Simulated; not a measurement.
# InH2+ (triplet): correlated methods under varied settings at a displaced geometry (v1)

Aim: run InH2+ (triplet) at one geometry under a spread of methods and options, and see what each costs and gives.

Computed with an electronic-structure code, Gaussian basis. Level: the settings change from run to run.

9 further runs of the same task are left out: 2 for a known fault of the program, 2 that didn't finish, 5 set aside as unsound or not needed.

## Step 1: The geometry

The geometry is a PBE0/def2-TZVP stationary point (not a proven minimum) with its atoms shifted at random (size 0.040 Å). No spin-orbit coupling is included. Elements past krypton take def2 core potentials.

3 atoms, charge 1, spin multiplicity 3.

Atoms are counted from 1 here; the program's logs count them from 0.

Bond lengths: In1–H2 1.948 Å, In1–H3 1.898 Å. Angles: H2–In1–H3 70.8°.

## Step 2: BCCD(T) on ROHF/def2-SVP

The input, in.yaml:

```yaml
crystal:
  periodic: [false, false, false]
  atoms:
    - {symbol: In, position_ang: [-0.000399, -0.000233, -0.027044]}
    - {symbol: H, position_ang: [-0.001233, 1.126917, 1.561621]}
    - {symbol: H, position_ang: [0.046731, -1.100359, 1.519008]}
basis:
  gaussian: {orbitals: def2-SVP}
total_charge: 1
magnetization: {spin_polarized: false, initial_magnetization: 2}
correlation: {method: bccd_t, electrons: outside_noble_gas}
scf: {omitted_lower_state_checks: [cluster_reference]}
```

Launch:

```bash
dft run in.yaml --threads 1 --pin off --events-out ev --progress --plain --max-ram 2393MiB
```

The log of the run:

```text
Functional definition: HF
  name "HF"
  cite "Fock, Z. Phys. 61, 126 (1930) doi:10.1007/BF01340294"
  parent pbe
  exchange = exact_x
  correlation = 0
these checks for a lower state are left out or cut short: cluster_reference
441 factors; integrals over basis functions are off by at most 5.4e-4 eV
mean field evaluation 1: about -5169.6888 eV, gradient 4.9e0 eV
mean field evaluation 2: about -5169.7100 eV, gradient 4.9e0 eV
mean field evaluation 4: about -5170.0052 eV, gradient 4.7e-1 eV
mean field evaluation 8: about -5170.0104 eV, gradient 1.7e-1 eV
mean field evaluation 16: about -5169.6467 eV, gradient 2.5e0 eV
mean field -5170.01313019 eV, -189.9944781737 hartree, gradient 1.7e-6 eV, S^2 2.000000; 2 other end points of the search recorded, 0 dependent functions left out
9 core orbitals not correlated: weight in the atoms' cores, before any rotation towards them, 0.997 or more for the frozen orbitals, at most 0.003 for the correlated occupied ones
reference -5170.01313019 eV, -189.9944781737 hartree; 3, 1 occupied and 24, 26 virtual orbitals, 441 factors
second order -0.95121685 eV of doubles, -0.22002275 eV of singles
cycle   1  -1.43770570 eV  change   -2.6e-1 eV  update   5.2e-2
cycle   2  -1.54408111 eV  change   -1.1e-1 eV  update   2.3e-2
cycle   3  -1.55987136 eV  change   -1.6e-2 eV  update   9.3e-3
cycle   4  -1.56600822 eV  change   -6.1e-3 eV  update   4.3e-3
cycle   5  -1.56534280 eV  change    6.7e-4 eV  update   1.9e-3
cycle   6  -1.56492013 eV  change    4.2e-4 eV  update   7.3e-4
cycle   7  -1.56467076 eV  change    2.5e-4 eV  update   2.6e-4
cycle   8  -1.56455643 eV  change    1.1e-4 eV  update   1.0e-4
cycle   9  -1.56460314 eV  change   -4.7e-5 eV  update   4.5e-5
cycle  10  -1.56459588 eV  change    7.3e-6 eV  update   1.3e-5
cycle  11  -1.56459705 eV  change   -1.2e-6 eV  update   4.4e-6
perturbative correction -0.01895493 eV, -0.0006965810 hartree
Total energy: -5171.59668217 eV, -190.0526726358 hartree
Checks for a lower state left out: cluster_reference
```

It took 0.57 s on 1 thread of Arm Neoverse V2, shared host.

From the report: correlation -1.5836 eV; largest double amplitude 0.10.

## Step 3: CISDT/def2-mTZVP

The input, in.yaml:

```yaml
crystal:
  periodic: [false, false, false]
  atoms:
    - {symbol: In, position_ang: [-0.000399, -0.000233, -0.027044]}
    - {symbol: H, position_ang: [-0.001233, 1.126917, 1.561621]}
    - {symbol: H, position_ang: [0.046731, -1.100359, 1.519008]}
basis:
  gaussian: {orbitals: def2-mTZVP}
total_charge: 1
magnetization: {spin_polarized: false, initial_magnetization: 2}
correlation: {active_space: {ras: {orbitals: [1, 2, 30], electrons: 4, max_holes: 3, max_particles: 3}, fixed_orbitals: true}}
scf: {lower_state_search: off}
```

Launched as before.

The log of the run:

```text
Functional definition: HF
  name "HF"
  cite "Fock, Z. Phys. 61, 126 (1930) doi:10.1007/BF01340294"
  parent pbe
  exchange = exact_x
  correlation = 0
these checks for a lower state are left out or cut short: stability, starts, cluster_reference, orbital_swaps, neighbouring_geometries, increment
509 factors; integrals over basis functions are off by at most 1.8e-4 eV
mean field evaluation 1: about -5169.6940 eV, gradient 5.0e0 eV
mean field evaluation 2: about -5169.7203 eV, gradient 5.0e0 eV
mean field evaluation 4: about -5170.0396 eV, gradient 4.5e-1 eV
mean field evaluation 8: about -5170.0487 eV, gradient 2.8e-2 eV
mean field -5170.04877503 eV, -189.9957880973 hartree, gradient 7.1e-6 eV, S^2 2.000000; 0 other end points of the search recorded, 0 dependent functions left out
reference -5170.04877503 eV, -189.9957880973 hartree; 12, 10 occupied and 30, 32 virtual orbitals, 509 factors
state -5171.54224293 eV, -190.0506720306 hartree
Total energy: -5171.54224293 eV, -190.0506720306 hartree
Checks for a lower state left out: stability, starts, cluster_reference, orbital_swaps, neighbouring_geometries, increment
```

Wall time 0.69 s (1 thread of Arm Neoverse V2, shared host).

From the report: 49,527 determinants.

## Step 4: BCCD on ROHF/def2-mTZVP

Edit in.yaml of step 3 so:

```diff
@@ -10,3 +10,3 @@
 magnetization: {spin_polarized: false, initial_magnetization: 2}
-correlation: {active_space: {ras: {orbitals: [1, 2, 30], electrons: 4, max_holes: 3, max_particles: 3}, fixed_orbitals: true}}
-scf: {lower_state_search: off}
+correlation: {method: bccd, electrons: outside_noble_gas}
+scf: {omitted_lower_state_checks: [cluster_reference]}
```

The command is unchanged.

The log of the run:

```text
Functional definition: HF
  name "HF"
  cite "Fock, Z. Phys. 61, 126 (1930) doi:10.1007/BF01340294"
  parent pbe
  exchange = exact_x
  correlation = 0
these checks for a lower state are left out or cut short: cluster_reference
509 factors; integrals over basis functions are off by at most 1.8e-4 eV
mean field evaluation 1: about -5169.6940 eV, gradient 5.0e0 eV
mean field evaluation 2: about -5169.7203 eV, gradient 5.0e0 eV
mean field evaluation 4: about -5170.0396 eV, gradient 4.5e-1 eV
mean field evaluation 8: about -5170.0487 eV, gradient 2.8e-2 eV
mean field evaluation 16: about -5169.9777 eV, gradient 1.1e0 eV
mean field -5170.04877503 eV, -189.9957880973 hartree, gradient 7.1e-6 eV, S^2 2.000000; 2 other end points of the search recorded, 0 dependent functions left out
9 core orbitals not correlated: weight in the atoms' cores, before any rotation towards them, 0.997 or more for the frozen orbitals, at most 0.003 for the correlated occupied ones
reference -5170.04877503 eV, -189.9957880973 hartree; 3, 1 occupied and 30, 32 virtual orbitals, 509 factors
second order -0.83689006 eV of doubles, -0.22591191 eV of singles
cycle   1  -1.33466717 eV  change   -2.7e-1 eV  update   5.5e-2
cycle   2  -1.44815871 eV  change   -1.1e-1 eV  update   2.4e-2
cycle   3  -1.46591150 eV  change   -1.8e-2 eV  update   9.3e-3
cycle   4  -1.47297130 eV  change   -7.1e-3 eV  update   4.1e-3
cycle   5  -1.47188935 eV  change    1.1e-3 eV  update   1.8e-3
cycle   6  -1.47136849 eV  change    5.2e-4 eV  update   7.7e-4
cycle   7  -1.47126728 eV  change    1.0e-4 eV  update   2.6e-4
cycle   8  -1.47111236 eV  change    1.5e-4 eV  update   1.0e-4
cycle   9  -1.47116784 eV  change   -5.5e-5 eV  update   4.6e-5
cycle  10  -1.47115893 eV  change    8.9e-6 eV  update   1.6e-5
cycle  11  -1.47116068 eV  change   -1.7e-6 eV  update   5.4e-6
cycle  12  -1.47116019 eV  change    4.9e-7 eV  update   1.7e-6
Total energy: -5171.51993521 eV, -190.0498522370 hartree
Checks for a lower state left out: cluster_reference
```

Run time: 0.75 s. Hardware: 1 thread of Arm Neoverse V2, shared host.

From the report: correlation -1.4712 eV; largest double amplitude 0.10.

## Step 5: NEVPT4(SD)(4,7)/def2-mTZVP

The input, in.yaml:

```yaml
crystal:
  periodic: [false, false, false]
  atoms:
    - {symbol: In, position_ang: [-0.000399, -0.000233, -0.027044]}
    - {symbol: H, position_ang: [-0.001233, 1.126917, 1.561621]}
    - {symbol: H, position_ang: [0.046731, -1.100359, 1.519008]}
basis:
  gaussian: {orbitals: def2-mTZVP, fitting: {mean_field: def2-universal-jkfit}}
total_charge: 1
magnetization: {spin_polarized: false, initial_magnetization: 2}
correlation: {method: fic_nevpt4_sd, electrons: outside_noble_gas, active_space: {window: {electrons: 4, orbitals: 7}}}
```

Launched as before.

The log of the run:

```text
Functional definition: HF
  name "HF"
  cite "Fock, Z. Phys. 61, 126 (1930) doi:10.1007/BF01340294"
  parent pbe
  exchange = exact_x
  correlation = 0
254 factors; integrals over basis functions are off by at most 9.0e-1 eV
mean field evaluation 1: about -5169.7198 eV, gradient 5.0e0 eV
mean field evaluation 2: about -5170.0199 eV, gradient 1.4e0 eV
mean field evaluation 4: about -5170.0438 eV, gradient 3.0e-1 eV
mean field evaluation 8: about -5168.2563 eV, gradient 8.6e0 eV
mean field evaluation 16: about -5170.0486 eV, gradient 1.9e-6 eV
mean field -5170.04862324 eV, -189.9957825193 hartree, gradient 1.9e-6 eV, S^2 2.000000; 2 other end points of the search recorded, 0 dependent functions left out
reference -5170.04862324 eV, -189.9957825193 hartree; 12, 10 occupied and 30, 32 virtual orbitals, 254 factors
state -5171.28737433 eV, -190.0413057821 hartree
state -5171.28737433 eV, -190.0413057821 hartree; corrected -5171.53716135 eV, -190.0504852859 hartree
Total energy: -5171.53716135 eV, -190.0504852859 hartree
```

Run time: 1.3 s. Hardware: 1 thread of Arm Neoverse V2, shared host.

From the report: 261 determinants; active occupations 1.93, 1.00, 0.99, 0.03, 0.03, 0.02, 0.00.

## Step 6: CCSD(T) on ROHF/def2-SVPD

The input, in.yaml:

```yaml
crystal:
  periodic: [false, false, false]
  atoms:
    - {symbol: In, position_ang: [-0.000399, -0.000233, -0.027044]}
    - {symbol: H, position_ang: [-0.001233, 1.126917, 1.561621]}
    - {symbol: H, position_ang: [0.046731, -1.100359, 1.519008]}
basis:
  gaussian: {orbitals: def2-SVPD}
total_charge: 1
magnetization: {spin_polarized: false, initial_magnetization: 2}
correlation: {method: ccsd_t, electrons: outside_noble_gas, diis_vectors: 1}
```

The command is unchanged.

The log of the run:

```text
Functional definition: HF
  name "HF"
  cite "Fock, Z. Phys. 61, 126 (1930) doi:10.1007/BF01340294"
  parent pbe
  exchange = exact_x
  correlation = 0
584 factors; integrals over basis functions are off by at most 2.7e-4 eV
mean field evaluation 1: about -5169.6933 eV, gradient 5.0e0 eV
mean field evaluation 2: about -5169.7005 eV, gradient 5.0e0 eV
mean field evaluation 4: about -5170.0199 eV, gradient 5.0e-1 eV
mean field evaluation 8: about -5170.0236 eV, gradient 2.5e-1 eV
mean field evaluation 16: about -5169.9927 eV, gradient 1.5e0 eV
mean field evaluation 32: about -5170.0209 eV, gradient 3.3e-1 eV
mean field -5170.02825924 eV, -189.9950341562 hartree, gradient 2.6e-6 eV, S^2 2.000000; 2 other end points of the search recorded, 0 dependent functions left out
9 core orbitals not correlated: weight in the atoms' cores, before any rotation towards them, 0.997 or more for the frozen orbitals, at most 0.003 for the correlated occupied ones
reference -5170.02825924 eV, -189.9950341562 hartree; 3, 1 occupied and 36, 38 virtual orbitals, 584 factors
second order -0.99839566 eV of doubles, -0.22064095 eV of singles
cycle   1  -1.47801435 eV  change   -2.5e-1 eV  update   5.3e-2
cycle   2  -1.60468450 eV  change   -1.3e-1 eV  update   2.3e-2
cycle   3  -1.61901550 eV  change   -1.4e-2 eV  update   9.1e-3
cycle   4  -1.62580286 eV  change   -6.8e-3 eV  update   5.0e-3
cycle   5  -1.62486240 eV  change    9.4e-4 eV  update   1.9e-3
cycle   6  -1.62393387 eV  change    9.3e-4 eV  update   9.9e-4
cycle   7  -1.62351745 eV  change    4.2e-4 eV  update   4.4e-4
cycle   8  -1.62323323 eV  change    2.8e-4 eV  update   2.5e-4
cycle   9  -1.62312395 eV  change    1.1e-4 eV  update   1.4e-4
cycle  10  -1.62303586 eV  change    8.8e-5 eV  update   9.0e-5
cycle  11  -1.62300498 eV  change    3.1e-5 eV  update   5.0e-5
cycle  12  -1.62299075 eV  change    1.4e-5 eV  update   3.0e-5
cycle  13  -1.62299125 eV  change   -5.0e-7 eV  update   1.6e-5
cycle  14  -1.62299468 eV  change   -3.4e-6 eV  update   1.0e-5
cycle  15  -1.62299774 eV  change   -3.1e-6 eV  update   5.8e-6
cycle  16  -1.62300039 eV  change   -2.7e-6 eV  update   3.7e-6
cycle  17  -1.62300151 eV  change   -1.1e-6 eV  update   2.1e-6
perturbative correction -0.02394293 eV, -0.0008798866 hartree
Total energy: -5171.67520369 eV, -190.0555582483 hartree
```

It took 0.93 s on 1 thread of Arm Neoverse V2, shared host.

From the report: correlation -1.6469 eV; T1 0.044; largest double amplitude 0.09.

## Step 7: CASSCF(2,7)/def2-SVPD

Edit in.yaml of step 6 so:

```diff
@@ -7,5 +7,6 @@
 basis:
-  gaussian: {orbitals: def2-SVPD}
+  gaussian: {orbitals: def2-SVPD, point_charges: [{charge: -0.50, position_ang: [3.626, -0.892, 0.309]}]}
 total_charge: 1
 magnetization: {spin_polarized: false, initial_magnetization: 2}
-correlation: {method: ccsd_t, electrons: outside_noble_gas, diis_vectors: 1}
+hamiltonian: {pseudopotentials: {relativity: none}}
+correlation: {active_space: {window: {electrons: 2, orbitals: 7}}}
```

Same command.

The log of the run:

```text
Functional definition: HF
  name "HF"
  cite "Fock, Z. Phys. 61, 126 (1930) doi:10.1007/BF01340294"
  parent pbe
  exchange = exact_x
  correlation = 0
584 factors; integrals over basis functions are off by at most 2.7e-4 eV
mean field evaluation 1: about -5171.6668 eV, gradient 5.0e0 eV
mean field evaluation 2: about -5171.6739 eV, gradient 5.0e0 eV
mean field evaluation 4: about -5171.9943 eV, gradient 4.8e-1 eV
mean field evaluation 8: about -5171.9983 eV, gradient 1.4e-1 eV
mean field evaluation 16: about -5169.8596 eV, gradient 9.7e0 eV
mean field -5172.00020890 eV, -190.0675019693 hartree, gradient 2.4e-6 eV, S^2 2.000000; 2 other end points of the search recorded, 0 dependent functions left out
reference -5172.00020890 eV, -190.0675019693 hartree; 12, 10 occupied and 36, 38 virtual orbitals, 584 factors
state -5172.03492026 eV, -190.0687775883 hartree
Total energy: -5172.03492026 eV, -190.0687775883 hartree
```

It took 5.5 s on 1 thread of Arm Neoverse V2, shared host.

From the report: 49 determinants; active occupations 1.00, 1.00, 0.00, 0.00, 0.00, 0.00, 0.00.

## Step 8: The runs in one table

```tsv
level	correlated	functions	energy (eV)	time
BCCD(T) on ROHF/def2-SVP	outside noble gas	36	-5171.5967	0.57 s
CISDT/def2-mTZVP	outside noble gas	42	-5171.5422	0.69 s
BCCD on ROHF/def2-mTZVP	outside noble gas	42	-5171.5199	0.75 s
NEVPT4(SD)(4,7)/def2-mTZVP	outside noble gas	42	-5171.5372	1.3 s
CCSD(T) on ROHF/def2-SVPD	outside noble gas	48	-5171.6752	0.93 s
CASSCF(2,7)/def2-SVPD (beside a point charge)		48	-5172.0349	5.5 s
```

## Step 9: Outcome

| quantity | value |
| --- | --- |
| runs | 6 |
| quickest | BCCD(T) on ROHF/def2-SVP, 0.57 s |
| slowest | CASSCF(2,7)/def2-SVPD (beside a point charge), 5.5 s |

What this shows: Total energies in different bases, with other cores or another treatment of relativity can't be set against each other. CASSCF(2,7)/def2-SVPD (beside a point charge) took 10 times as long as BCCD(T) on ROHF/def2-SVP; the jobs differ in more than the method.
